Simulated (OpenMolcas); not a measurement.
# Au⁴⁺ among point charges: CASSCF and CASPT2 levels and susceptibility, part 2 of 2

Aim: the splitting of the states of Au⁴⁺ in the field of 5 point charges, its lowest levels with spin-orbit coupling and its magnetic susceptibility.

OpenMolcas 26.06; ANO-RCC-VDZP, DKH2, active space 7 electrons in 5 orbitals (5d), orbitals: per spin and parity. Surroundings: 5 point charges of -2 e arranged as a trigonal bipyramid (D3h), 2.35 Å from the ion, with the axial distance 2.256 Å. The steps go on from the part before.

### Step 8. Results

The summary covers parts 1 to 2.

```
                                            quantity                                                                           value
                                              method  SS-CASPT2, IPEA 0.25, imaginary shift 0.1 (closed shells correlated: 4f 5s 5p)
                              spin-free ground state                                                 4A1, 1-fold in its orbital part
first state of the same spin within the active space                                                                4A2 at 5.52 cm⁻¹
                                        lowest level                                              2-fold E3/2, g = 0.00, 0.00, 11.70
                                          next level                                                                     1041.8 cm⁻¹
                                         χT at 300 K                                                                  4.49 cm³ K/mol
                           effective moment at 300 K                                                                         5.99 μB
```

Cost by method:

| method | time of its own steps | time with the reference |
| --- | --- | --- |
| A. CASSCF | 12 s | 12 s |
| B. SS-CASPT2, IPEA 0.25, imaginary shift 0.1, +4f 5s 5p | 11 s | 23 s |

Times are of one thread on a shared host.

What this shows: The spin-free ground state (4A1) comes to 100 % from free-ion F terms and keeps the highest spin of the shell. χT at 300 K is 4.49, against 1.88 cm³ K/mol for the spin alone, so orbital moment adds to it. An active space of the d shell alone favours high spin; real ions in strong fields can be low spin. CASPT2 does not keep the components of a term degenerate, and the means are used. The field of point charges can differ much from that of real complexes. With metal d orbitals alone active, the gaps between spin states are rough; where two lie within a few thousand cm-1, their order is open. Point charges carry no covalency, so the field is a model and not that of real ligands.

Cost: of two timed runs behind this, the shorter needed 11 s of wall time and the longer 12 s, on one thread (processor not recorded). Launch command: `OMP_NUM_THREADS=1 MOLCAS_MEM=1689 MOLCAS_PROJECT=a pymolcas a.inp > a.log`.
